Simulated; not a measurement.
# BaMg3: single points about a listed cell

A set of self-consistent runs on BaMg3 under random distortions, further strains and shifts, swapped elements, distortions that keep the symmetry, to map its energy surface near the listed cell.

Computed with an electronic-structure code (DFT PBE, scalar-relativistic, plane waves, PAW, unless a step's input says otherwise).

## (1) The starting structure

It takes space group Pmm2 (No. 25, orthorhombic). The conventional cell has a = 3.676 Å, b = 5.260 Å, c = 6.795 Å, α = 90.00°, β = 90.00°, γ = 90.00°. Ba (site symmetry mm2) has 10 Mg at 3.62 to 3.86 Å and 2 Ba at 3.68 Å as nearest neighbours. Mg (site symmetry mm2) has 6 Mg at 3.14 to 3.31 Å as nearest neighbours. Around Mg (site symmetry mm2) lie 4 Mg at 3.12 to 3.14 Å. Mg (site symmetry mm2) has 6 Mg at 3.12 to 3.31 Å as nearest neighbours.

Structure file:

```cif
data_structure
_symmetry_space_group_name_H-M 'Pmm2'
_symmetry_Int_Tables_number 25
_cell_length_a 3.6757
_cell_length_b 5.2603
_cell_length_c 6.7954
_cell_angle_alpha 90.000
_cell_angle_beta 90.000
_cell_angle_gamma 90.000
_cell_volume 131.39
loop_
_atom_site_label
_atom_site_type_symbol
_atom_site_symmetry_multiplicity
_atom_site_Wyckoff_symbol
_atom_site_fract_x
_atom_site_fract_y
_atom_site_fract_z
_atom_site_occupancy
Ba1 Ba 1 a 0.00000 0.00000 0.15934 1
Mg1 Mg 1 c 0.50000 0.00000 0.65901 1
Mg2 Mg 1 d 0.50000 0.50000 0.40545 1
Mg3 Mg 1 b 0.00000 0.50000 0.77620 1
```

The structure comes from the Materials Project (structure only).

## (2) A distortion that keeps the symmetry

Against the listed cell: strain xx, yy, zz, yz, xz, xy = +5.4, -0.4, -0.9, +0.0, +0.0, +0.0 %; atoms moved by 0.03 Å root mean square, at most 0.04 Å.

File input.yaml:

```yaml
crystal:
  lattice:
    - [3.8733885045, 0.0, 0.0]
    - [0.0, 5.2407932536, 0.0]
    - [0.0, 0.0, 6.7363107503]
  atoms:
    - { symbol: Ba, position: [0.0, 0.0, 0.1651853441] }
    - { symbol: Mg, position: [0.5, 0.0, 0.661377446] }
    - { symbol: Mg, position: [0.5, 0.5, 0.402837342] }
    - { symbol: Mg, position: [0.0, 0.5, 0.770599868] }
basis:
  ecutwfc: 420
kpoints:
  mp_grid: { grid: [12, 8, 6] }
hamiltonian:
  xc: pbe
scf:
  occupations: { method: gaussian, width: 0.1 }
output:
  forces: true
  stress: true
  eigenvalues: true
```

Started as:

```sh
dft run input.yaml --threads 1 --pin off --max-ram 1331MiB --backend cpu --events-out ev --progress --plain --runs-dir out
```

The program printed, shortened:

```text
Warning: RAYON_NUM_THREADS=1 ignored (pool sized by the plan → 1); use --threads N
[...]
Pseudopotentials: kind: paw
Pseudopotential: Ba, paw, valence charge 10, recommended cutoff 420 eV (normal), Ba.paw
Pseudopotential: Mg, paw, valence charge 10, recommended cutoff 420 eV (normal), Mg.paw
Functional definition: PBE
[...]
Crystal: 4 atoms, lattice volume = 136.745 Å³
Basis set: ecut = 420 eV, 2691 PW (Γ), exchange–correlation on 54×72×96 points (8 copies of the dense FFT grid, shifted against one another)
Bands: 24, of which v1, the nominal top of the filled ones, is band 20 counted from 1 (19 counted from 0)
Symmetry: 4 space group operations
Space group: Pmm2 (ITA 25), of the structure as read, at distance tolerance 5.2e-5 Å
k-points: 140 of 576 (time reversal used)
[...]
SCF iter   1: F=—  HF=-11720.567468 eV  |F-HF|=—  |Δ(HF+E_count)|=         —  Δρ=1.16e-3  dr2=8.89e-3  ethr=1.77e-3  ⟨swp⟩=6.6  Hψ=16454  notcnv=0
[...]
SCF iter   7: F=-11720.566110 eV  HF=-11720.566110 eV  |F-HF|=7.87e-9  |Δ(HF+E_count)|=   6.04e-8  Δρ=2.62e-6  dr2=1.42e-8  ethr=2.50e-10  ⟨swp⟩=6.2  Hψ=16075  notcnv=0
[...]
SCF converged after 7 iterations
Free energy (F): -11720.566110 eV
[...]
E sigma→0 (E₀):  -11720.557598 eV
Entropy (-TS):   -0.017025 eV (-4.256 meV/atom)
Fermi energy:    5.276752 eV
[...]
--- Forces (eV/Å), atoms counted from 1 ---
  atom   1  Ba     0.00000000     0.00000000    -0.00802947
  atom   2  Mg     0.00000000     0.00000000    -0.02349377
  atom   3  Mg     0.00000000     0.00000000     0.09252831
  atom   4  Mg     0.00000000     0.00000000    -0.06100442
[...]
--- Stress (GPa, compression-positive) ---
       -0.885481       0.000000       0.000000
        0.000000      -0.125666       0.000000
        0.000000       0.000000      -0.401769
  P = ⅓ Tr σ = -0.4710 GPa (-4.710 kbar)
--- Band table (eV; the first three rows and the last of 140) ---
  k-point 0: bands = ["-71.0465", "-70.8129", "-70.7706", "-37.8171", "-37.7971", "-37.7922", "-37.5738", "-37.5697", "-37.5601", "-37.5351", "-37.5322", "-37.5130", "-23.1558", "-8.3812", "-8.3763", "-8.0239", "-0.0997", "3.3719", "4.1083", "5.0377", "5.1348", "6.3164", "6.4887", "8.6329"]
[...]
```

Wall time 64 s (1 thread of an x86-64 CPU, shared host); peak memory 0.61 GiB.

## (3) A random distortion, cell strained

Against the listed cell: strain xx, yy, zz, yz, xz, xy = -1.0, -4.9, -2.8, +0.2, -1.4, -0.7 %; atoms moved by 0.03 Å root mean square, at most 0.04 Å.

File input.yaml:

```yaml
crystal:
  lattice:
    - [3.6407183403, -0.0259502584, -0.0499524097]
    - [-0.0371377815, 5.0043949672, 0.0109940458]
    - [-0.0923499073, 0.0142024508, 6.6066539268]
  atoms:
    - { symbol: Ba, position: [0.0056669879, 0.0005341892, 0.1596858774] }
    - { symbol: Mg, position: [0.4890278626, 0.0014694954, 0.6592036629] }
    - { symbol: Mg, position: [0.5020105156, 0.5035568253, 0.4044410266] }
    - { symbol: Mg, position: [0.0032946339, 0.4944375891, 0.7766709046] }
basis:
  ecutwfc: 420
kpoints:
  mp_grid: { grid: [10, 8, 6] }
hamiltonian:
  xc: pbe
scf:
  occupations: { method: gaussian, width: 0.1 }
output:
  forces: true
  stress: true
  eigenvalues: true
  populations: true
```

Started as:

```sh
dft run input.yaml --threads 1 --pin off --max-ram 1331MiB --backend cpu --events-out ev --progress --plain --runs-dir out
```

The program printed, shortened:

```text
Warning: RAYON_NUM_THREADS=1 ignored (pool sized by the plan → 1); use --threads N
[...]
[... 4 set-up lines as earlier in the session ...]
[...]
Crystal: 4 atoms, lattice volume = 120.341 Å³
Basis set: ecut = 420 eV, 2345 PW (Γ), exchange–correlation on 50×72×90 points (8 copies of the dense FFT grid, shifted against one another)
Bands: 24, of which v1, the nominal top of the filled ones, is band 20 counted from 1 (19 counted from 0)
Symmetry: 1 space group operations
Space group: P1 (ITA 1), of the structure as read, at distance tolerance 4.9e-5 Å
k-points: 244 of 480 (time reversal used)
[...]
SCF converged after 7 iterations
Free energy (F): -11720.495825 eV
[...]
E sigma→0 (E₀):  -11720.488388 eV
Entropy (-TS):   -0.014875 eV (-3.719 meV/atom)
Fermi energy:    6.280343 eV
[...]
--- Forces (eV/Å), atoms counted from 1 ---
  atom   1  Ba    -0.15384810     0.00941926    -0.05905219
  atom   2  Mg     0.05224616    -0.05059914     0.03110039
  atom   3  Mg     0.03980423    -0.04324576     0.03700922
  atom   4  Mg     0.06179692     0.08442445    -0.00906980
[...]
--- Stress (GPa, compression-positive) ---
        1.125373       0.139982       0.409561
        0.139982       3.374192      -0.174541
        0.409561      -0.174541       2.265269
  P = ⅓ Tr σ = 2.2549 GPa (22.549 kbar)
--- Band table (eV; the first three rows and the last of 244) ---
[... band rows left out ...]
[...]
--- Löwdin populations: 4 sites ---
  site symbol       q [e]
     0     Ba      9.1397
     1     Mg      9.5371
     2     Mg      9.5725
     3     Mg      9.5153
  spilling = 0.055886 (of n_electrons = 40.000000)
```

Wall time 2.1 min (1 thread of an x86-64 CPU, shared host); peak memory 0.75 GiB.

Per atom:

| atom | Löwdin electrons |
| --- | --- |
| Ba1 | 9.14 |
| Mg2 | 9.54 |
| Mg3 | 9.57 |
| Mg4 | 9.52 |

The Löwdin counts miss 2.24 of the 40 electrons, which the atomic orbitals do not span, so they are no charges.

Sizes of the forces (eV/Å): Ba1 0.17, Mg2 0.08, Mg3 0.07, Mg4 0.11.

## (4) A distortion that keeps the symmetry

Against the listed cell: strain xx, yy, zz, yz, xz, xy = +4.8, +6.2, +2.5, +0.0, +0.0, +0.0 %; atoms moved by 0.25 Å root mean square, at most 0.37 Å.

File input.yaml:

```yaml
crystal:
  lattice:
    - [3.8514079739, 0.0, 0.0]
    - [0.0, 5.5845018437, 0.0]
    - [0.0, 0.0, 6.9634140543]
  atoms:
    - { symbol: Ba, position: [0.0, 0.0, 0.1699573683] }
    - { symbol: Mg, position: [0.5, 0.0, 0.6152549239] }
    - { symbol: Mg, position: [0.5, 0.5, 0.4596903043] }
    - { symbol: Mg, position: [0.0, 0.5, 0.7550974035] }
basis:
  ecutwfc: 420
kpoints:
  mp_grid: { grid: [12, 8, 6] }
hamiltonian:
  xc: pbe
scf:
  occupations: { method: gaussian, width: 0.1 }
output:
  forces: true
  stress: true
  eigenvalues: true
```

Started as:

```sh
dft run input.yaml --threads 1 --pin off --max-ram 1331MiB --backend cpu --events-out ev --progress --plain --runs-dir out
```

The program printed, shortened:

```text
Warning: RAYON_NUM_THREADS=1 ignored (pool sized by the plan → 1); use --threads N
[...]
[... 4 set-up lines as earlier in the session ...]
[...]
Crystal: 4 atoms, lattice volume = 149.770 Å³
Basis set: ecut = 420 eV, 2945 PW (Γ), exchange–correlation on 54×80×96 points (8 copies of the dense FFT grid, shifted against one another)
Bands: 24, of which v1, the nominal top of the filled ones, is band 20 counted from 1 (19 counted from 0)
[... 1 set-up line as earlier in the session ...]
Space group: Pmm2 (ITA 25), of the structure as read, at distance tolerance 5.3e-5 Å
k-points: 140 of 576 (time reversal used)
[...]
SCF iter   1: F=—  HF=-11720.204365 eV  |F-HF|=—  |Δ(HF+E_count)|=         —  Δρ=1.63e-3  dr2=2.67e-2  ethr=1.77e-3  ⟨swp⟩=6.7  Hψ=16578  notcnv=0
[...]
SCF iter   7: F=-11720.199654 eV  HF=-11720.199654 eV  |F-HF|=6.48e-9  |Δ(HF+E_count)|=   6.04e-8  Δρ=5.20e-6  dr2=6.66e-8  ethr=2.50e-10  ⟨swp⟩=4.6  Hψ=18426  notcnv=0
[...]
SCF converged after 7 iterations
Free energy (F): -11720.199654 eV
[...]
E sigma→0 (E₀):  -11720.192312 eV
Entropy (-TS):   -0.014684 eV (-3.671 meV/atom)
Fermi energy:    4.647252 eV
[...]
--- Forces (eV/Å), atoms counted from 1 ---
  atom   1  Ba     0.00000000     0.00000000    -0.16951313
  atom   2  Mg     0.00000000     0.00000000     0.50886340
  atom   3  Mg     0.00000000     0.00000000    -1.02685139
  atom   4  Mg     0.00000000     0.00000000     0.68748631
[...]
--- Stress (GPa, compression-positive) ---
        0.156965       0.000000       0.000000
        0.000000      -2.326459       0.000000
        0.000000       0.000000       0.148649
  P = ⅓ Tr σ = -0.6736 GPa (-6.736 kbar)
--- Band table (eV; the first three rows and the last of 140) ---
[... band rows left out ...]
[...]
```

Wall time 73 s (1 thread of an x86-64 CPU, shared host); peak memory 0.64 GiB.

## (5) Substitution of an element, cell strained: Mg → Ca, first probe

Against the listed cell: Ca takes all sites of Mg, and lengths are scaled by 1.099 as a first guess of the size; strain xx, yy, zz, yz, xz, xy = -0.2, +2.6, +3.1, +0.0, +0.0, +0.0 %; atoms moved by 0.25 Å root mean square, at most 0.37 Å.

File input.yaml:

```yaml
crystal:
  lattice:
    - [4.0323321378, 0.0, 0.0]
    - [0.0, 5.9277053451, 0.0]
    - [0.0, 0.0, 7.7000785035]
  atoms:
    - { symbol: Ba, position: [0.0, 0.0, 0.1164286144] }
    - { symbol: Ca, position: [0.5, 0.0, 0.7130207155] }
    - { symbol: Ca, position: [0.5, 0.5, 0.3826838231] }
    - { symbol: Ca, position: [0.0, 0.5, 0.787866847] }
basis:
  ecutwfc: 420
kpoints:
  mp_grid: { grid: [4, 4, 4] }
hamiltonian:
  xc: pbe
scf:
  occupations: { method: gaussian, width: 0.1 }
output:
  forces: true
  stress: true
  eigenvalues: true
```

Started as:

```sh
dft run input.yaml --threads 1 --pin off --max-ram 1331MiB --backend cpu --events-out ev --progress --plain --runs-dir out
```

The program printed, shortened:

```text
Warning: RAYON_NUM_THREADS=1 ignored (pool sized by the plan → 1); use --threads N
[...]
[... 2 set-up lines as earlier in the session ...]
Pseudopotential: Ca, paw, valence charge 10, recommended cutoff 420 eV (normal), Ca.paw
[... 1 set-up line as earlier in the session ...]
[...]
Crystal: 4 atoms, lattice volume = 184.051 Å³
Basis set: ecut = 420 eV, 3591 PW (Γ), exchange–correlation on 54×80×108 points (8 copies of the dense FFT grid, shifted against one another)
Bands: 24, of which v1, the nominal top of the filled ones, is band 20 counted from 1 (19 counted from 0)
[... 1 set-up line as earlier in the session ...]
Space group: Pmm2 (ITA 25), of the structure as read, at distance tolerance 5.7e-5 Å
k-points: 27 of 64 (time reversal used)
[...]
SCF iter   1: F=—  HF=-11399.354097 eV  |F-HF|=—  |Δ(HF+E_count)|=         —  Δρ=1.69e-3  dr2=1.65e-2  ethr=1.77e-3  ⟨swp⟩=8.2  Hψ=3418  notcnv=0
[...]
SCF iter   7: F=-11399.354290 eV  HF=-11399.354290 eV  |F-HF|=3.80e-9  |Δ(HF+E_count)|=   4.36e-8  Δρ=1.78e-6  dr2=1.15e-8  ethr=2.50e-10  ⟨swp⟩=7.1  Hψ=3065  notcnv=0
[...]
SCF converged after 7 iterations
Free energy (F): -11399.354290 eV
[...]
E sigma→0 (E₀):  -11399.339437 eV
Entropy (-TS):   -0.029705 eV (-7.426 meV/atom)
Fermi energy:    5.492881 eV
[...]
--- Forces (eV/Å), atoms counted from 1 ---
  atom   1  Ba     0.00000000     0.00000000     0.89764446
  atom   2  Ca     0.00000000     0.00000000    -1.00977148
  atom   3  Ca     0.00000000     0.00000000    -0.35303758
  atom   4  Ca     0.00000000     0.00000000     0.46516302
[...]
--- Stress (GPa, compression-positive) ---
        0.857151       0.000000       0.000000
        0.000000       1.945305       0.000000
        0.000000       0.000000       1.406997
  P = ⅓ Tr σ = 1.4032 GPa (14.032 kbar)
--- Band table (eV; the first three rows and the last of 27) ---
[... band rows left out ...]
[...]
```

It took 17 s on 1 thread of an x86-64 CPU, shared host; peak memory 0.42 GiB.

## (6) All points side by side

| step | case | energy (meV/atom) | pressure (GPa) | largest force (eV/Å) | gap on the mesh (eV) |
| --- | --- | --- | --- | --- | --- |
| 2 | a distortion that keeps the symmetry | +0.0 | -0.5 | 0.09 | 0.00 |
| 3 | a random distortion, cell strained | +17.3* | 2.3 | 0.17 | 0.00 |
| 4 | a distortion that keeps the symmetry | +91.3 | -0.7 | 1.03 | 0.00 |

Energies are counted from step 2, with the smearing taken to zero; a star marks another k mesh, which can shift energies by itself, so starred rows don't rank against the others. A gap of 0.00 means none on the mesh at this level.

Among the distorted cells of the listed formula and level the largest force, 1.03 eV/Å, acts on Mg3 in step 4. The distorted cells of the listed formula and level show no gap on the mesh.
